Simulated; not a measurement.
# Re2C: elastic constants, part 2 of 2

Aim: for Re2C, relax to small forces and stress and compute the elastic constants.

DFT LDA, scalar-relativistic, plane waves, PAW. Earlier steps stand in the parts before.

**3. Elastic constants, atoms relaxed**

Input file input.yaml:

```yaml
crystal:
  lattice:
    - [2.8216693592, 0.0, 0.0]
    - [-1.4108346796, 2.4436373461, 0.0]
    - [0.0, 0.0, 9.7752135946]
  atoms:
    - { symbol: Re, position: [0.3333333333, 0.6666666667, 0.6084102244] }
    - { symbol: Re, position: [0.6666666667, 0.3333333333, 0.1084102244] }
    - { symbol: Re, position: [0.6666666667, 0.3333333333, 0.3915897756] }
    - { symbol: Re, position: [0.3333333333, 0.6666666667, 0.8915897756] }
    - { symbol: C, position: [0.3333333333, 0.6666666667, 0.25] }
    - { symbol: C, position: [0.6666666667, 0.3333333333, 0.75] }
basis:
  ecutwfc: 420
kpoints:
  mp_grid: { grid: [12, 12, 4] }
hamiltonian:
  xc: lda
scf:
  occupations: { method: fermi_dirac, width: 0.15 }
output:
  forces: true
  stress: true
  eigenvalues: true
elastic:
  mode: relaxed_ion
  amplitude: 0.005
  stencil: two_point
```

Run with:

```bash
dft run input.yaml --threads 2 --pin off --max-ram 6144MiB --backend cpu --events-out ev --progress --plain --runs-dir out
```

Standard output:

```text
Warning: RAYON_NUM_THREADS=2 ignored (pool sized by the plan → 2); use --threads N
band count auto-derived: 45 (N_el = 68.0; filled up to band 34; 41 by the electrons, moments and atoms)
Engine: dft, x86_64-unknown-linux-gnu
Pseudopotentials: kind: paw
Pseudopotential: Re, paw, valence charge 15, recommended cutoff 420 eV (normal), Re.paw
Pseudopotential: C, paw, valence charge 4, recommended cutoff 420 eV (normal), C.paw
Functional definition: SPW92
  exchange = slater_x
  correlation = pw_c
Crystal: 6 atoms, lattice volume = 67.401 Å³
Basis set: ecut = 420 eV, 1329 PW (Γ)
Bands: 45, of which v1, the nominal top of the filled ones, is band 34 counted from 1 (33 counted from 0)
Symmetry: 24 space group operations
Space group: P63/mmc (ITA 194), of the structure as read, at distance tolerance 4.1e-5 Å
k-points: 57 of 576
Non-local potential: Re, projectors of the file, l = 0: 3, l = 1: 2, l = 2: 2, l = 3: 1
Non-local potential: C, projectors of the file, l = 0: 2, l = 1: 2, l = 2: 1
PAW form: soft (Blöchl's): semilocal exchange-correlation on the pseudo side does not see the compensation charge
PAW frozen core: Re, regenerated for the run's functional, and the local potential with it (the file was generated under x = pbe(κ = 0.804, μ = 0.2195149727645171), c = pbe(β = 0.06672455060314922))
PAW frozen core: C, regenerated for the run's functional, and the local potential with it (the file was generated under x = pbe(κ = 0.804, μ = 0.2195149727645171), c = pbe(β = 0.06672455060314922))
PAW one-centre angular grid: Re, 590 points (default); XC on 64 Gauss nodes
PAW one-centre angular grid: C, 110 points (default); XC on 64 Gauss nodes
Initial density: superposition of atomic densities (neutral atoms: chi_scale 0, normalization atom), corrected by the library's trained network
Initial wavefunctions: pseudopotential atomic-orbital guess
Functional: x = slater, c = lda
SCF iter   1: F=—  HF=-42917.389773 eV  |F-HF|=—  |Δ(HF+E_count)|=         —  Δρ=1.58e-2  dr2=2.00e-1  ethr=1.77e-3  ⟨swp⟩=5.3  Hψ=9544  notcnv=0  defer=3
preconditioner: auto → Kerker (q_TF=auto, 2.732 Å⁻¹)  [metal: Δε(μ)=0.072 eV  Ē_g=8.658 eV  σ=0.150 eV  W_gap=0.12  n_scr=26 (ndim 8)  ℏωp=27.1 eV  f_vac=0.000  D(μ)=1.32/eV (n_scr^D=4)]
SCF iter   2: F=—  HF=-42917.366892 eV  |F-HF|=—  |Δ(HF+E_count)|=   2.29e-2  Δρ=8.91e-3  dr2=6.78e-2  ethr=2.94e-4  ⟨swp⟩=1.0  Hψ=3023  notcnv=0  defer=1
SCF iter   3: F=—  HF=-42917.354995 eV  |F-HF|=—  |Δ(HF+E_count)|=   1.19e-2  Δρ=9.16e-4  dr2=8.47e-4  ethr=9.98e-5  ⟨swp⟩=2.0  Hψ=3432  notcnv=0  defer=1
SCF iter   4: F=—  HF=-42917.354772 eV  |F-HF|=—  |Δ(HF+E_count)|=   2.22e-4  Δρ=1.48e-4  dr2=1.46e-5  ethr=1.25e-6  ⟨swp⟩=2.0  Hψ=3473  notcnv=0  defer=1
SCF iter   5: F=—  HF=-42917.354771 eV  |F-HF|=—  |Δ(HF+E_count)|=   1.02e-6  Δρ=4.17e-5  dr2=2.27e-6  ethr=2.15e-8  ⟨swp⟩=2.0  Hψ=3397  notcnv=0  defer=1
SCF iter   6: F=—  HF=-42917.354771 eV  |F-HF|=—  |Δ(HF+E_count)|=   1.55e-8  Δρ=7.74e-6  dr2=3.31e-8  ethr=3.34e-9  ⟨swp⟩=2.0  Hψ=3538  notcnv=0  defer=1
SCF iter   7: F=—  HF=-42917.354771 eV  |F-HF|=—  |Δ(HF+E_count)|=   3.49e-9  Δρ=1.42e-6  dr2=1.14e-9  ethr=4.86e-11  ⟨swp⟩=2.1  Hψ=3588  notcnv=0  defer=1
SCF iter   8: F=—  HF=-42917.354771 eV  |F-HF|=—  |Δ(HF+E_count)|=  5.09e-11  Δρ=2.33e-7  dr2=2.97e-11  ethr=1.67e-12  ⟨swp⟩=2.4  Hψ=3997  notcnv=0  defer=1
SCF iter   9: F=—  HF=-42917.354771 eV  |F-HF|=—  |Δ(HF+E_count)|=  7.28e-12  Δρ=3.43e-8  dr2=6.57e-13  ethr=4.36e-14 (applied; sched 1.00e-12)  ⟨swp⟩=2.0  Hψ=3873  notcnv=0  defer=20
SCF iter  10: F=-42917.354771 eV  HF=-42917.354771 eV  |F-HF|=1.46e-11  |Δ(HF+E_count)|=  7.28e-12  Δρ=7.44e-9  dr2=3.13e-14  ethr=1.00e-12  ⟨swp⟩=5.7  Hψ=8392  notcnv=0
SCF 1 converged in 10 iterations: F = -42917.354771 eV  dr2 = 3.13e-14
relax step   1: F+E_penalty+E_count = -42917.35477132 eV  Δ(F+E_penalty+E_count) = +0.000e0 eV  max|allowed force component| = 2.144e-4 eV/Å  Δτ_max = 0.0000 Å  (10 SCF iters, accepted)
[... from here on, the SCF cycles and remarks between the steps are left out ...]
relax step   2: F+E_penalty+E_count = -42917.35477132 eV  Δ(F+E_penalty+E_count) = -4.147e-10 eV  max|allowed force component| = 1.870e-4 eV/Å  Δτ_max = 0.0000 Å  (7 SCF iters, accepted)
relax step   3: F+E_penalty+E_count = -42917.35477132 eV  Δ(F+E_penalty+E_count) = -1.244e-9 eV  max|allowed force component| = 4.041e-9 eV/Å  Δτ_max = 0.0000 Å  (9 SCF iters, accepted)
relax step   1: F+E_penalty+E_count = -42917.35045335 eV  Δ(F+E_penalty+E_count) = +0.000e0 eV  max|allowed force component| = 3.350e-2 eV/Å  Δτ_max = 0.0000 Å  (10 SCF iters, accepted)
relax step   2: F+E_penalty+E_count = -42917.35050192 eV  Δ(F+E_penalty+E_count) = -4.857e-5 eV  max|allowed force component| = 1.921e-2 eV/Å  Δτ_max = 0.0019 Å  (8 SCF iters, accepted)
relax step   3: F+E_penalty+E_count = -42917.35054488 eV  Δ(F+E_penalty+E_count) = -4.296e-5 eV  max|allowed force component| = 7.465e-3 eV/Å  Δτ_max = 0.0017 Å  (7 SCF iters, accepted)
relax step   4: F+E_penalty+E_count = -42917.35054909 eV  Δ(F+E_penalty+E_count) = -4.212e-6 eV  max|allowed force component| = 1.535e-4 eV/Å  Δτ_max = 0.0007 Å  (10 SCF iters, accepted)
relax step   5: F+E_penalty+E_count = -42917.35054910 eV  Δ(F+E_penalty+E_count) = -2.277e-9 eV  max|allowed force component| = 1.650e-5 eV/Å  Δτ_max = 0.0000 Å  (8 SCF iters, accepted)
relax step   1: F+E_penalty+E_count = -42917.35059509 eV  Δ(F+E_penalty+E_count) = +0.000e0 eV  max|allowed force component| = 3.147e-2 eV/Å  Δτ_max = 0.0000 Å  (10 SCF iters, accepted)
relax step   2: F+E_penalty+E_count = -42917.35068277 eV  Δ(F+E_penalty+E_count) = -8.768e-5 eV  max|allowed force component| = 6.854e-4 eV/Å  Δτ_max = 0.0010 Å  (7 SCF iters, accepted)
relax step   3: F+E_penalty+E_count = -42917.35068281 eV  Δ(F+E_penalty+E_count) = -3.591e-8 eV  max|allowed force component| = 9.823e-6 eV/Å  Δτ_max = 0.0000 Å  (10 SCF iters, accepted)
relax step   1: F+E_penalty+E_count = -42917.34930049 eV  Δ(F+E_penalty+E_count) = +0.000e0 eV  max|allowed force component| = 3.892e-2 eV/Å  Δτ_max = 0.0000 Å  (10 SCF iters, accepted)
relax step   2: F+E_penalty+E_count = -42917.34935247 eV  Δ(F+E_penalty+E_count) = -5.198e-5 eV  max|allowed force component| = 1.513e-3 eV/Å  Δτ_max = 0.0007 Å  (7 SCF iters, accepted)
relax step   3: F+E_penalty+E_count = -42917.34935255 eV  Δ(F+E_penalty+E_count) = -7.862e-8 eV  max|allowed force component| = 1.098e-6 eV/Å  Δτ_max = 0.0000 Å  (10 SCF iters, accepted)
relax step   1: F+E_penalty+E_count = -42917.34944525 eV  Δ(F+E_penalty+E_count) = +0.000e0 eV  max|allowed force component| = 3.820e-2 eV/Å  Δτ_max = 0.0000 Å  (10 SCF iters, accepted)
relax step   2: F+E_penalty+E_count = -42917.34949908 eV  Δ(F+E_penalty+E_count) = -5.383e-5 eV  max|allowed force component| = 2.848e-3 eV/Å  Δτ_max = 0.0007 Å  (7 SCF iters, accepted)
relax step   3: F+E_penalty+E_count = -42917.34949938 eV  Δ(F+E_penalty+E_count) = -3.011e-7 eV  max|allowed force component| = 2.180e-6 eV/Å  Δτ_max = 0.0001 Å  (10 SCF iters, accepted)
relax step   1: F+E_penalty+E_count = -42917.35331668 eV  Δ(F+E_penalty+E_count) = +0.000e0 eV  max|allowed force component| = 1.656e-3 eV/Å  Δτ_max = 0.0000 Å  (9 SCF iters, accepted)
relax step   2: F+E_penalty+E_count = -42917.35331677 eV  Δ(F+E_penalty+E_count) = -8.853e-8 eV  max|allowed force component| = 4.154e-4 eV/Å  Δτ_max = 0.0001 Å  (10 SCF iters, accepted)
relax step   3: F+E_penalty+E_count = -42917.35331681 eV  Δ(F+E_penalty+E_count) = -3.760e-8 eV  max|allowed force component| = 1.887e-4 eV/Å  Δτ_max = 0.0000 Å  (9 SCF iters, accepted)
relax step   4: F+E_penalty+E_count = -42917.35331681 eV  Δ(F+E_penalty+E_count) = -2.576e-9 eV  max|allowed force component| = 1.044e-5 eV/Å  Δτ_max = 0.0000 Å  (8 SCF iters, accepted)
relax step   1: F+E_penalty+E_count = -42917.35331668 eV  Δ(F+E_penalty+E_count) = +0.000e0 eV  max|allowed force component| = 1.656e-3 eV/Å  Δτ_max = 0.0000 Å  (9 SCF iters, accepted)
relax step   2: F+E_penalty+E_count = -42917.35331665 eV  Δ(F+E_penalty+E_count) = +2.856e-8 eV  max|allowed force component| = 1.160e-3 eV/Å  Δτ_max = 0.0002 Å  (10 SCF iters, rejected (line search))
relax step   3: F+E_penalty+E_count = -42917.35331681 eV  Δ(F+E_penalty+E_count) = -1.263e-7 eV  max|allowed force component| = 1.796e-4 eV/Å  Δτ_max = 0.0001 Å  (10 SCF iters, accepted)
relax step   4: F+E_penalty+E_count = -42917.35331681 eV  Δ(F+E_penalty+E_count) = -2.066e-9 eV  max|allowed force component| = 6.221e-5 eV/Å  Δτ_max = 0.0000 Å  (8 SCF iters, accepted)
relax step   5: F+E_penalty+E_count = -42917.35331681 eV  Δ(F+E_penalty+E_count) = -3.201e-10 eV  max|allowed force component| = 4.437e-6 eV/Å  Δτ_max = 0.0000 Å  (8 SCF iters, accepted)
iter 1 solved again at ethr=1.00e-12 eV; its pass at ethr=3.10e-3 eV (dr2=8.78e-15 eV) is discarded
SCF iter   1: F=—  HF=-42917.353317 eV  |F-HF|=—  |Δ(HF+E_count)|=         —  Δρ=3.44e-11  dr2=8.44e-19  ethr=1.00e-12  ⟨swp⟩=2.6  Hψ=29410  notcnv=0
iter 2 did not close the SCF: its close was put off for the readings that it lacked (scf_convergence_deferred on its scf_iter line)
SCF iter   2: F=-42917.353317 eV  HF=-42917.353317 eV  |F-HF|=1.46e-11  |Δ(HF+E_count)|=    0.00e0  Δρ=1.89e-11  dr2=2.51e-19  ethr=1.47e-16 (applied; sched 1.00e-12)  ⟨swp⟩=2.1  Hψ=10853  notcnv=0
iter 3 did not close the SCF: its close was put off for the readings that it lacked (scf_convergence_deferred on its scf_iter line)
SCF iter   3: F=-42917.353317 eV  HF=-42917.353317 eV  |F-HF|=1.46e-11  |Δ(HF+E_count)|=    0.00e0  Δρ=1.18e-11  dr2=1.39e-19  ethr=1.47e-16 (applied; sched 1.00e-12)  ⟨swp⟩=1.0  Hψ=7380  notcnv=0
iter 4 did not close the SCF: its close was put off for the readings that it lacked (scf_convergence_deferred on its scf_iter line)
SCF iter   4: F=-42917.353317 eV  HF=-42917.353317 eV  |F-HF|=7.28e-12  |Δ(HF+E_count)|=  1.46e-11  Δρ=3.33e-12  dr2=1.03e-20  ethr=1.47e-16 (applied; sched 1.00e-12)  ⟨swp⟩=1.0  Hψ=7380  notcnv=0
iter 5 did not close the SCF: its close was put off for the readings that it lacked (scf_convergence_deferred on its scf_iter line)
SCF iter   5: F=-42917.353317 eV  HF=-42917.353317 eV  |F-HF|=7.28e-12  |Δ(HF+E_count)|=  7.28e-12  Δρ=1.67e-12  dr2=3.45e-21  ethr=1.47e-16 (applied; sched 1.00e-12)  ⟨swp⟩=1.0  Hψ=7380  notcnv=0
SCF iter   6: F=-42917.353317 eV  HF=-42917.353317 eV  |F-HF|=0.00e0  |Δ(HF+E_count)|=  7.28e-12  Δρ=6.77e-13  dr2=2.28e-22  ethr=1.00e-12  ⟨swp⟩=1.0  Hψ=15416  notcnv=0
SCF 33 converged in 6 iterations: F = -42917.353317 eV  dr2 = 2.28e-22
SCF converged after 14 iterations
Free energy (F): -42917.354771 eV
Harris-Foulkes:  -42917.354771 eV  (|F-HF|=1.46e-11)
Internal energy: -42917.248754 eV  (E = F + TS)
E sigma→0 (E₀):  -42917.301763 eV
Entropy (-TS):   -0.106017 eV (-17.670 meV/atom)
Fermi energy:    23.467885 eV
--- Per-component energies (eV) ---
  E_band       = -243.118018
  E_kinetic    = 2358.461790
  E_local      = -3201.933043  (includes V_loc(G=0)·N_el)
  E_nonlocal   = 266.640090
  E_hartree    = 1143.104836
  E_xc         = -1705.584913
  E_vxc        = -1345.858792  (∫ρ·V_xc dr)
  E_paw        = -33789.077178  (= ΣΔE_a)
  E_vpaw       = -606.637421  (= ΣTr[D̂ρ^β])
  E_aug_tail   = -0.000314  (compensation charges beyond the density's cutoff)
  E_ewald      = -7990.261992
  E_core_change = 1.401970  (= ΣΔE_core)
  E_smearing   = -0.106017  (= −TS)
  E_closure    = 0.000000  (closes the sum)
  Σ components = -42917.354771   (vs F -42917.354771, Δ=0.00e0)
--- Forces (eV/Å), atoms counted from 1 ---
  atom   1  Re    -0.00000000    -0.00000000    -0.00000000
  atom   2  Re     0.00000000     0.00000000    -0.00000000
  atom   3  Re     0.00000000     0.00000000     0.00000000
  atom   4  Re    -0.00000000    -0.00000000     0.00000000
  atom   5  C     -0.00000000     0.00000000     0.00000000
  atom   6  C      0.00000000    -0.00000000    -0.00000000
  max |Σ_I F_I| component: 7.40e-17 eV/Å
--- Stress (GPa, compression-positive) ---
        0.003183       0.000000      -0.000000
        0.000000       0.003183      -0.000000
       -0.000000      -0.000000      -0.001832
  P = ⅓ Tr σ = 0.0015 GPa (0.015 kbar)
--- Band table (eV; the first three rows and the last of 57) ---
  k-point 0: bands = ["-56.9117", "-56.8921", "-56.8279", "-56.8080", "-19.4189", "-19.0706", "-18.7039", "-18.4647", "-18.4647", "-18.4323", "-18.4323", "-18.3364", "-18.3364", "-18.3255", "-18.3032", "-18.3032", "8.8925", "9.6432", "13.6595", "14.9041", "17.2977", "18.0269", "19.0953", "19.0953", "19.7996", "19.7996", "20.5464", "21.0583", "21.0583", "21.4230", "21.4230", "21.5194", "21.5194", "21.6139", "23.7618", "23.8524", "23.8524", "24.0341", "24.0341", "24.9437", "26.1525", "26.1525", "27.6893", "27.6893", "28.9660"]
[... 3 lines left out ...]
--- Elastic constants: 3 strain directions × 2 members + reference (group order 24) ---
  dense FFT box of the reference and of every strained cell: 20×20×72
  strains applied: 11, 33, 23; error gains: componentwise 1.00 (the most a stress slope's error grows in a printed constant), spectral 1.41 (1 for all six strains in a standard setting)
  reference relaxed by the batch: 3 steps; max|allowed force component| 2.14e-4 eV/Å at the deck's positions, 4.04e-9 at the last accepted step, 4.91e-9 by the solve of record
  largest displacement 3.8e-6 Å; the constants are those of the deck's cell at these positions:
  atoms:
    - { symbol: Re, position: [0.33333333333333337, 0.6666666666666667, 0.608409832870371] }
    - { symbol: Re, position: [0.6666666666666667, 0.33333333333333337, 0.1084098328703709] }
    - { symbol: Re, position: [0.6666666666666667, 0.33333333333333337, 0.39159016712962924] }
    - { symbol: Re, position: [0.33333333333333337, 0.6666666666666667, 0.8915901671296291] }
    - { symbol: C, position: [0.33333333333333337, 0.6666666666666667, 0.25000000000000006] }
    - { symbol: C, position: [0.6666666666666667, 0.33333333333333337, 0.7500000000000001] }
  C = ∂σ_k/∂η_j (tension-positive GPa; Voigt order 11 22 33 23 13 12):
       790.650    248.176    228.160     -0.000      0.000      0.000
       248.176    790.650    228.160     -0.000      0.000      0.000
       228.164    228.164   1012.579     -0.000      0.000      0.000
         0.000     -0.000      0.000    277.208     -0.000     -0.000
        -0.000      0.000      0.000     -0.000    277.208      0.000
        -0.000      0.000     -0.000     -0.000      0.000    271.237
  reference stress σ⁰ (GPa):     -0.003     -0.003      0.002      0.000      0.000     -0.000
  C* (energy form; C + prestress term) asymmetry max|C*_kj − C*_jk| = 8.546e-3 GPa — a small one proves nothing (zero by symmetry where the batch's group is 432, −43m or m−3m); a large one is finite-difference/SCF noise where every solve meets its electron count
  moduli (Voigt/Reuss/Hill, GPa): K = 444.76/440.55/442.66   G = 291.09/287.29/289.19   E = 712.43   ν = 0.232
  mechanically stable: yes (min eigenvalue of sym C = 271.24 GPa)
  the stresses are not corrected for the forces that the relaxations left standing (`elastic.f_tol`)
  strain η (Voigt 11):  stress-route row diagonal C_11 = 790.65 GPa, energy-path curvature d²(F+E_count+ΔE)/dδ²/Ω₀ = 790.68 GPa
         δ    σ_11 (GPa)             F (eV)   n_scf  n_hpsi   n_pw
    -5.000e-3      -4.0344      -42917.3505491       6   63149   1328   relax 5 steps, max|allowed force component| 1.65e-5 eV/Å
     5.000e-3       3.8721      -42917.3506828       6   62965   1343   relax 3 steps, max|allowed force component| 9.82e-6 eV/Å
  strain η (Voigt 33):  stress-route row diagonal C_33 = 1012.58 GPa, energy-path curvature d²(F+E_count+ΔE)/dδ²/Ω₀ = 1012.42 GPa
         δ    σ_33 (GPa)             F (eV)   n_scf  n_hpsi   n_pw
    -5.000e-3      -5.1557      -42917.3493526       6   27939   1330   relax 3 steps, max|allowed force component| 1.10e-6 eV/Å
     5.000e-3       4.9701      -42917.3494994       6   28050   1352   relax 3 steps, max|allowed force component| 2.18e-6 eV/Å
  strain η (Voigt 23):  stress-route row diagonal C_44 = 277.21 GPa, energy-path curvature d²(F+E_count+ΔE)/dδ²/Ω₀ = 277.22 GPa
         δ    σ_23 (GPa)             F (eV)   n_scf  n_hpsi   n_pw
    -5.000e-3      -1.3860      -42917.3533168       6   80036   1335   relax 4 steps, max|allowed force component| 1.04e-5 eV/Å
     5.000e-3       1.3860      -42917.3533168       6   80133   1335   relax 5 steps, max|allowed force component| 4.44e-6 eV/Å
```

Wall time 4.6 min (2 threads of Oxide Virtual Turin-like (Zen 5), shared host); peak memory 0.7 GiB.

Derived from the tensor and the density, 18.942 g/cm³, with v_l = √((B+4G/3)/ρ), v_t = √(G/ρ), v_m = [(2/v_t³+1/v_l³)/3]^(−1/3) and Θ = (ħ/k_B)·v_m·(6π²n/V)^(1/3):

| quantity | value |
| --- | --- |
| bulk modulus B | 442.7 GPa |
| shear modulus G | 289.2 GPa |
| B/G | 1.53 |
| universal anisotropy index | 0.08 |
| sound speeds v_l, v_t | 6613, 3907 m/s |
| Debye temperature Θ | 575 K |

Young's modulus by Cartesian direction:

```tsv
direction	E (GPa)
(1, 0, 0)	687
(0, 1, 0)	687
(0, 0, 1)	912
(1, 1, 0)	687
(1, 0, 1)	704
(0, 1, 1)	704
(1, 1, 1)	683
```

**4. Results**

What follows sums up all 2 parts.

| quantity | value |
| --- | --- |
| C11, C12, C44 (relaxed-ion) | 791, 248, 277 GPa |
| C33, C13, C66 (relaxed-ion) | 1013, 228, 271 GPa |
| B, G, E (Hill) (relaxed-ion) | 443, 289, 712 GPa |
| Poisson ratio (relaxed-ion) | 0.23 |
| Debye temperature | 575 K |

The tensor is positive definite (least eigenvalue 271 GPa), so the crystal resists every homogeneous strain. B/G = 1.53 lies under 1.75, which by Pugh's rule of thumb suggests brittle behaviour; Young's modulus ranges from about 678 to 912 GPa with direction. Measured bulk modulus of Re2C: 375 GPa (“Novel rhenium carbides at 200 GPa”, 2020, arxiv:2002.01221). This calculation gives 443 GPa (+18.0 %). The run is for a static lattice at zero temperature. Spin-orbit coupling is left out for Re.
